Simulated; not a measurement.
# ScAl3: symmetry broken, then relaxed

The task, for ScAl3: disturb the structure and relax it again.

Program: an electronic-structure code. Level of theory: DFT r2SCAN, scalar-relativistic, plane waves, PAW. These are calculated values, not measurements.

3 further runs of the same task are left out: 1 that didn't finish, 2 set aside as unsound or not needed.

**Experimental background.**

Q: What is the lattice constant?
A: It is 4.103 Å at room temperature, a value quoted from earlier work [1]. Thermal expansion and zero-point motion make it larger than the static-lattice value, by roughly 0.02 Å.

Q: How stiff is the compound?
A: The bulk modulus is 91.5 ± 1.1 GPa at 298 K, quoted from earlier work on polycrystalline material with slightly more than 25% Sc [1].

Q: How does it expand on heating?
A: Dilatometry on a cast ingot homogenized at 1273 K gives a linear coefficient rising from about 1.55 × 10⁻⁵ /K at 400 K to 2.1 × 10⁻⁵ /K at 1173 K, with fluctuations in the data points [1]. Earlier measurements quoted there gave a constant coefficient from 298 to 1173 K [1].

Q: What is the enthalpy of formation?
A: From the elements at 300 K it is −0.451 eV/atom, also quoted from earlier work [1].

Q: What does the low-temperature heat capacity show?
A: A linear fit of C_P/T against T² gives an electronic coefficient of 1.04 mJ/(mol K²), apparently per mole of atoms rather than of formula units and with electron–phonon enhancement included, for a polycrystalline ingot with under 1% Al₂Sc inclusions [2].

Sources

[1] "A Combined Experimental and First-Principles Based Assessment of Finite-Temperature Thermodynamic Properties of Intermetallic Al3Sc" (2021, doi:10.3390/ma14081837)
[2] "Low temperature features in the heat capacity of unary metals and intermetallics for the example of bulk aluminum and Al$_3$Sc" (2017, arXiv:1701.06999)

This is context; the session makes no direct comparison.

## (1) The structure to begin with

It takes space group Pm-3m (No. 221, cubic). Conventional cell: a = 4.086 Å, b = 4.086 Å, c = 4.086 Å, α = 90.00°, β = 90.00°, γ = 90.00°. Around Sc (site symmetry m-3m) lie 12 Al at 2.89 Å. Al (site symmetry 4/mmm) has 4 Sc at 2.89 Å and 8 Al at 2.89 Å as nearest neighbours.

Coordinates:

```cif
data_structure
_symmetry_space_group_name_H-M 'P 1'
_symmetry_Int_Tables_number 1
_cell_length_a 4.0855
_cell_length_b 5.7778
_cell_length_c 5.7778
_cell_angle_alpha 90.000
_cell_angle_beta 90.000
_cell_angle_gamma 90.000
_cell_volume 136.39
loop_
_atom_site_label
_atom_site_type_symbol
_atom_site_fract_x
_atom_site_fract_y
_atom_site_fract_z
_atom_site_occupancy
Sc1 Sc 0.00000 0.50000 0.50000 1
Sc2 Sc 0.00000 0.00000 0.00000 1
Al1 Al 0.50000 0.25000 0.75000 1
Al2 Al 0.50000 0.75000 0.25000 1
Al3 Al 0.00000 0.50000 0.00000 1
Al4 Al 0.00000 0.00000 0.50000 1
Al5 Al 0.50000 0.25000 0.25000 1
Al6 Al 0.50000 0.75000 0.75000 1
```

It goes back to an entry of the Materials Project.

It is built from the cell relaxed beforehand with the same method (17.05 Å³/atom).

## (2) The undisturbed cell

Input file input.yaml:

```yaml
crystal:
  lattice:
    - [-4.0855365693, 0.0, 0.0]
    - [0.0, 4.0855365693, 4.0855365693]
    - [0.0, 4.0855365693, -4.0855365693]
  atoms:
    - { symbol: Sc, position: [0.0, 0.5, 0.5] }
    - { symbol: Sc, position: [0.0, 0.0, 0.0] }
    - { symbol: Al, position: [0.5, 0.25, 0.75] }
    - { symbol: Al, position: [0.5, 0.75, 0.25] }
    - { symbol: Al, position: [0.0, 0.5, 0.0] }
    - { symbol: Al, position: [0.0, 0.0, 0.5] }
    - { symbol: Al, position: [0.5, 0.25, 0.25] }
    - { symbol: Al, position: [0.5, 0.75, 0.75] }
basis:
  ecutwfc: 500
kpoints:
  mp_grid: { grid: [8, 6, 6] }
hamiltonian:
  xc: r2scan
scf:
  occupations: { method: gaussian, width: 0.15 }
output:
  forces: true
  stress: true
  eigenvalues: true
  write_density: true
  write_potential: true
  elf: true
  volumetric_format: npy
```

On the command line:

```sh
> dft run input.yaml --threads 2 --pin off --max-ram 5120MiB --backend cpu --events-out ev --progress --plain --runs-dir out
```

Standard output:

```text
Warning: RAYON_NUM_THREADS=2 ignored (pool sized by the plan → 2); use --threads N
Engine: dft, aarch64-unknown-linux-gnu
Pseudopotentials: kind: paw
Pseudopotential: Sc, paw, valence charge 11, recommended cutoff 500 eV (meta_gga), Sc.paw
Pseudopotential: Al, paw, valence charge 3, recommended cutoff 500 eV (meta_gga), Al.paw
Functional definition: r2SCAN
  parameter k0 = 0.174
  parameter k1 = 0.065
  parameter a1 = 4.9479
  exchange = r2scan_x(k0 = k0, k1 = k1, a1 = a1)
  correlation = r2scan_c
Crystal: 8 atoms, lattice volume = 136.388 Å³
Basis set: ecut = 500 eV, 3435 PW (Γ), exchange–correlation on 120×180×180 points (64 copies of the dense FFT grid, shifted against one another)
Bands: 28, of which v1, the nominal top of the filled ones, is band 20 counted from 1 (19 counted from 0)
Symmetry: 32 space group operations
Space group: Pm-3m (ITA 221), of the structure as read, at distance tolerance 5.1e-5 Å
k-points: 50 of 288
Non-local potential: Sc, projectors of the file, l = 0: 3, l = 1: 2, l = 2: 3, l = 3: 1
Non-local potential: Al, projectors of the file, l = 0: 2, l = 1: 2, l = 2: 1
PAW form: soft (Blöchl's): semilocal exchange-correlation on the pseudo side does not see the compensation charge
PAW frozen core: Sc, regenerated for the run's functional (the file was generated under x = pbe(κ = 0.804, μ = 0.2195149727645171), c = pbe(β = 0.06672455060314922))
PAW frozen core: Al, regenerated for the run's functional (the file was generated under x = pbe(κ = 0.804, μ = 0.2195149727645171), c = pbe(β = 0.06672455060314922))
PAW one-centre angular grid: Sc, 590 points (default); XC on 160 Gauss nodes
PAW one-centre angular grid: Al, 302 points (default); XC on 160 Gauss nodes
Initial density: superposition of atomic densities (neutral atoms: chi_scale 0, normalization atom), corrected by the library's trained network
Initial wavefunctions: pseudopotential atomic-orbital guess
Functional: x = r2scan, c = r2scan; τ floored in thin density (d = 2e-4 eV/Å³)
SCF iter   1: F=—  HF=-7527.405036 eV  |F-HF|=—  |Δ(HF+E_count)|=         —  Δρ=6.05e-3  dr2=4.47e-2  dr2_τ=4.47e-2  ethr=1.77e-3  ⟨swp⟩=6.1  Hψ=6690  notcnv=0
preconditioner: auto → Kerker (q_TF=auto, 2.224 Å⁻¹)  [metal: Δε(μ)=0.071 eV  Ē_g=6.027 eV  σ=0.150 eV  W_gap=0.25  n_scr=30 (ndim 8)  ℏωp=15.6 eV  f_vac=0.000  D(μ)=2.48/eV (n_scr^D=10)]
SCF iter   2: F=—  HF=-7527.542972 eV  |F-HF|=—  |Δ(HF+E_count)|=   1.38e-1  Δρ=3.19e-3  dr2=1.54e-2  dr2_τ=3.40e-4  ethr=1.12e-4  ⟨swp⟩=2.0  Hψ=3064  notcnv=0  defer=114
SCF iter   3: F=—  HF=-7527.540219 eV  |F-HF|=—  |Δ(HF+E_count)|=   2.75e-3  Δρ=8.56e-4  dr2=1.54e-3  dr2_τ=5.77e-5  ethr=3.86e-5  ⟨swp⟩=2.8  Hψ=2211  notcnv=0  defer=114
SCF iter   4: F=—  HF=-7527.539944 eV  |F-HF|=—  |Δ(HF+E_count)|=   2.75e-4  Δρ=1.59e-4  dr2=4.63e-5  dr2_τ=1.28e-6  ethr=3.86e-6  ⟨swp⟩=2.8  Hψ=2286  notcnv=0  defer=114
SCF iter   5: F=—  HF=-7527.539952 eV  |F-HF|=—  |Δ(HF+E_count)|=   8.29e-6  Δρ=3.02e-5  dr2=1.04e-6  dr2_τ=3.43e-8  ethr=1.16e-7  ⟨swp⟩=2.0  Hψ=1883  notcnv=0  defer=114
SCF iter   6: F=—  HF=-7527.539954 eV  |F-HF|=—  |Δ(HF+E_count)|=   2.32e-6  Δρ=1.22e-5  dr2=3.15e-7  dr2_τ=5.79e-9  ethr=2.50e-10  ⟨swp⟩=13.0  Hψ=9745  notcnv=0
SCF iter   7: F=-7527.539955 eV  HF=-7527.539955 eV  |F-HF|=7.69e-8  |Δ(HF+E_count)|=   3.52e-7  Δρ=5.91e-6  dr2=6.17e-8  dr2_τ=2.87e-9  ethr=2.50e-10  ⟨swp⟩=8.2  Hψ=8045  notcnv=0
SCF 1 converged in 7 iterations: F = -7527.539955 eV  dr2 = 6.17e-8
SCF converged after 7 iterations
Free energy (F): -7527.539955 eV
Harris-Foulkes:  -7527.539955 eV  (|F-HF|=7.69e-8)
Internal energy: -7527.512084 eV  (E = F + TS)
E sigma→0 (E₀):  -7527.526020 eV
Entropy (-TS):   -0.027871 eV (-3.484 meV/atom)
Fermi energy:    9.358283 eV
--- Per-component energies (eV) ---
  E_band       = -276.121312
  E_kinetic    = 668.108474
  E_local      = -2003.215883  (includes V_loc(G=0)·N_el)
  E_nonlocal   = 223.420736
  E_hartree    = 775.261201
  E_xc         = -424.125223
  E_vxc        = -474.263456  (∫ρ·V_xc dr)
  E_paw        = -4768.711312  (= ΣΔE_a)
  E_vpaw       = -266.333899  (= ΣTr[D̂ρ^β])
  E_aug_tail   = 0.000004  (compensation charges beyond the density's cutoff)
  E_vtau       = 25.631633  (kinetic-family band-sum trace: ∫τ·v_τ [+ j·A + Jᵃ·Aᵃ] dr)
  E_ewald      = -1997.412450
  E_core_change = -0.837632  (= ΣΔE_core)
  E_smearing   = -0.027871  (= −TS)
  E_closure    = -0.000000  (closes the sum)
  Σ components = -7527.539955   (vs F -7527.539955, Δ=0.00e0)
--- Forces (eV/Å), atoms counted from 1 ---
  atom   1  Sc     0.00000000     0.00000000    -0.00000000
  atom   2  Sc    -0.00000000    -0.00000000     0.00000000
  atom   3  Al     0.00000000     0.00000000     0.00000000
  atom   4  Al     0.00000000     0.00000000     0.00000000
  atom   5  Al     0.00000000    -0.00000000     0.00000000
  atom   6  Al     0.00000000    -0.00000000     0.00000000
  atom   7  Al    -0.00000000     0.00000000     0.00000000
  atom   8  Al     0.00000000     0.00000000     0.00000000
  max |Σ_I F_I| component: 2.55e-29 eV/Å
--- Stress (GPa, compression-positive) ---
        0.210408       0.000000      -0.000000
        0.000000      -0.058170       0.000000
        0.000000      -0.000000      -0.058170
  P = ⅓ Tr σ = 0.0314 GPa (0.314 kbar)
--- Band table (eV; the first three rows and the last of 50) ---
  k-point 0: bands = ["-41.7932", "-41.7905", "-19.5442", "-19.5442", "-19.5144", "-19.5141", "-19.5141", "-19.5088", "-1.3397", "2.1457", "3.3174", "3.3174", "4.6151", "6.5979", "6.5980", "7.2895", "7.2901", "7.2901", "8.7437", "8.7437", "10.5084", "10.6305", "10.7252", "10.7256", "10.7256", "10.8255", "11.6317", "12.0941"]
  k-point 1: bands = ["-41.7931", "-41.7907", "-19.5425", "-19.5422", "-19.5164", "-19.5161", "-19.5140", "-19.5092", "-1.2045", "1.6139", "3.4056", "3.4197", "5.3233", "5.8152", "6.1428", "7.3160", "7.4196", "8.2072", "8.4500", "8.8364", "10.5188", "10.5380", "10.6685", "10.8899", "11.0036", "11.2237", "11.3491", "11.8113"]
  k-point 2: bands = ["-41.7925", "-41.7912", "-19.5376", "-19.5367", "-19.5225", "-19.5216", "-19.5130", "-19.5103", "-0.8050", "0.6844", "3.7259", "3.7919", "4.9366", "5.2750", "6.5934", "7.4162", "7.6911", "7.9878", "9.1074", "9.4336", "9.9161", "9.9589", "10.0452", "11.2896", "11.3554", "11.6667", "12.0202", "12.3113"]
  k-point 49: bands = ["-41.7905", "-41.7905", "-19.5446", "-19.5446", "-19.5442", "-19.5442", "-19.5085", "-19.5085", "2.1473", "2.1473", "3.3154", "3.3154", "3.3185", "3.3185", "4.6128", "4.6128", "8.7423", "8.7423", "8.7443", "8.7443", "10.5109", "10.5109", "10.8258", "10.8258", "11.6326", "11.6326", "12.0942", "12.0942"]
```

Run time: 22 s. Hardware: 2 threads of Arm Neoverse V2, shared host; peak memory 0.72 GiB.

Density in a lattice plane of the grid's cell (edges 5.78 and 5.78 Å, at 0.000 of the third edge), which holds Sc and Al.

Values in e/Å³, 12 rows by 12 columns:
```
4.79 2.24 0.27 0.16 0.21 0.16 0.10 0.16 0.21 0.16 0.27 2.24
0.50 0.27 0.13 0.14 0.18 0.21 0.21 0.21 0.18 0.14 0.13 0.27
0.18 0.16 0.14 0.14 0.14 0.16 0.18 0.16 0.14 0.14 0.14 0.16
0.21 0.21 0.18 0.14 0.13 0.27 0.49 0.27 0.13 0.14 0.18 0.21
0.09 0.16 0.21 0.16 0.27 2.15 4.66 2.15 0.27 0.16 0.21 0.16
0.06 0.10 0.21 0.18 0.49 4.66 7.32 4.66 0.49 0.18 0.21 0.10
0.09 0.16 0.21 0.16 0.27 2.15 4.66 2.15 0.27 0.16 0.21 0.16
0.21 0.21 0.18 0.14 0.13 0.27 0.49 0.27 0.13 0.14 0.18 0.21
0.18 0.16 0.14 0.14 0.14 0.16 0.18 0.16 0.14 0.14 0.14 0.16
0.50 0.27 0.13 0.14 0.18 0.21 0.21 0.21 0.18 0.14 0.13 0.27
4.79 2.24 0.27 0.16 0.21 0.16 0.10 0.16 0.21 0.16 0.27 2.24
7.35 4.79 0.50 0.18 0.21 0.09 0.06 0.09 0.21 0.18 0.50 4.79
```
Columns run along the first of these edges and rows up along the second, over one cell in 12 and 12 even steps from the bottom left corner. Atoms in the plane (fractional): Sc at (0.50, 0.50), Sc at (0.00, 0.00), Al at (0.50, 1.00), Al at (1.00, 0.50).

ELF in the same plane.

Ten even steps from ' ' (0.00) to '@' (0.75):
```
==##@@##::..==####++..      ..++####==..::##@@##
@@@@##--....==##%%%%++::..::++%%%%##==....--##@@
++==::....::++##%%%%%%******%%%%%%##++::....::==
........::==++**##################**++==::......
========++++++++++++==========++++++++++++======
##########**++==::..............::==++**########
**##%%%%%%##++::..  ::==++==::  ..::++##%%%%%%##
..::++##%%##==....--##@@@@@@##--....==##%%##++::
..  ..++####==..::##@@##++##@@##::..==####++..  
::..  --####==..--%%@@==  ==@@%%--..==####--  ..
..  ..++####==..::##@@##++##@@##::..==####++..  
..::++##%%##==....--##@@@@@@##--....==##%%##++::
**##%%%%%%##++::..  ::==++==::  ..::++##%%%%%%##
##########**++==::..............::==++**########
========++++++++++++==========++++++++++++======
........::==++**##################**++==::......
++==::....::++##%%%%%%******%%%%%%##++::....::==
@@@@##--....==##%%%%++::..::++%%%%##==....--##@@
==##@@##::..==####++..      ..++####==..::##@@##
  --%%%%--..==**##--  ..::..  --##**==..--%%%%--
```
Columns run along the first of these edges and rows up along the second, over one cell in 24 and 20 even steps from the bottom left corner. Atoms in the plane (fractional): Sc at (0.50, 0.50), Sc at (0.00, 0.00), Al at (0.50, 1.00), Al at (1.00, 0.50).

Both are smooth fields of the valence electrons: close to the nuclei they are not physical.

The highest ELF values outside the cores: 0.73 on the Al–Al line, 1.3 Å from Al.

The cell is repeated 2 times, 8 atoms in all. Reference values: F = -7527.5400 eV; pressure 0.03 GPa; largest force 0.000 eV/Å; gap on the mesh none (metal).

## (3) The disturbance

A zone-boundary wave of random shape, sigma 0.15 Å. Displacements in the unstrained cell, with the mean shift removed:

| atom | ux (Å) | uy (Å) | uz (Å) |
| --- | --- | --- | --- |
| Sc1 | -0.015 | 0.227 | 0.035 |
| Sc2 | 0.015 | -0.227 | -0.035 |
| Al3 | 0.099 | 0.064 | 0.171 |
| Al4 | -0.099 | -0.064 | -0.171 |
| Al5 | -0.042 | 0.179 | 0.168 |
| Al6 | 0.042 | -0.179 | -0.168 |
| Al7 | 0.059 | -0.222 | 0.286 |
| Al8 | -0.059 | 0.222 | -0.286 |

## (4) The disturbed cell, one point

Input file input.yaml:

```yaml
crystal:
  lattice:
    - [-4.0855365693, 0.0, 0.0]
    - [0.0, 4.0855365693, 4.0855365693]
    - [0.0, 4.0855365693, -4.0855365693]
  atoms:
    - { symbol: Sc, position: [0.0036548858, 0.5319857667, 0.5235152286] }
    - { symbol: Sc, position: [-0.0036548858, -0.0319857667, -0.0235152286] }
    - { symbol: Al, position: [0.475820016, 0.2787761237, 0.7369674879] }
    - { symbol: Al, position: [0.524179984, 0.7212238763, 0.2630325121] }
    - { symbol: Al, position: [0.0102138112, 0.5424997012, 0.0013713156] }
    - { symbol: Al, position: [-0.0102138112, -0.0424997012, 0.4986286844] }
    - { symbol: Al, position: [0.4856645194, 0.2579149262, 0.1878694429] }
    - { symbol: Al, position: [0.5143354806, 0.7420850738, 0.8121305571] }
basis:
  ecutwfc: 500
kpoints:
  mp_grid: { grid: [8, 6, 6] }
hamiltonian:
  xc: r2scan
scf:
  occupations: { method: gaussian, width: 0.15 }
output:
  forces: true
  stress: true
  eigenvalues: true
```

On the command line:

```sh
> dft run input.yaml --threads 2 --pin off --max-ram 5120MiB --backend cpu --events-out ev --progress --plain --runs-dir out
```

Standard output (excerpt; [...] marks lines left out):

```text
Warning: RAYON_NUM_THREADS=2 ignored (pool sized by the plan → 2); use --threads N
[...]
[... 4 set-up lines as earlier in the session ...]
[...]
Crystal: 8 atoms, lattice volume = 136.388 Å³
[...]
  atom   5  Al     0.04088764    -1.87799792    -2.97324984
  atom   6  Al    -0.23751159     1.84471405     2.45625391
  atom   7  Al    -0.29057828     0.93161912    -1.31322942
  atom   8  Al     0.67084681    -1.87862581     1.56929736
[...]
--- Stress (GPa, compression-positive) ---
        5.149105      -0.808765       0.873851
       -0.808765       7.493440       2.942354
        0.873851       2.942355       7.857407
  P = ⅓ Tr σ = 6.8333 GPa (68.333 kbar)
--- Band table (eV; the first three rows and the last of 148) ---
[... band rows left out ...]
[...]
```

Run time: 58 s. Hardware: 2 threads of Arm Neoverse V2, shared host; peak memory 0.93 GiB.

[end of part 1 of 3]
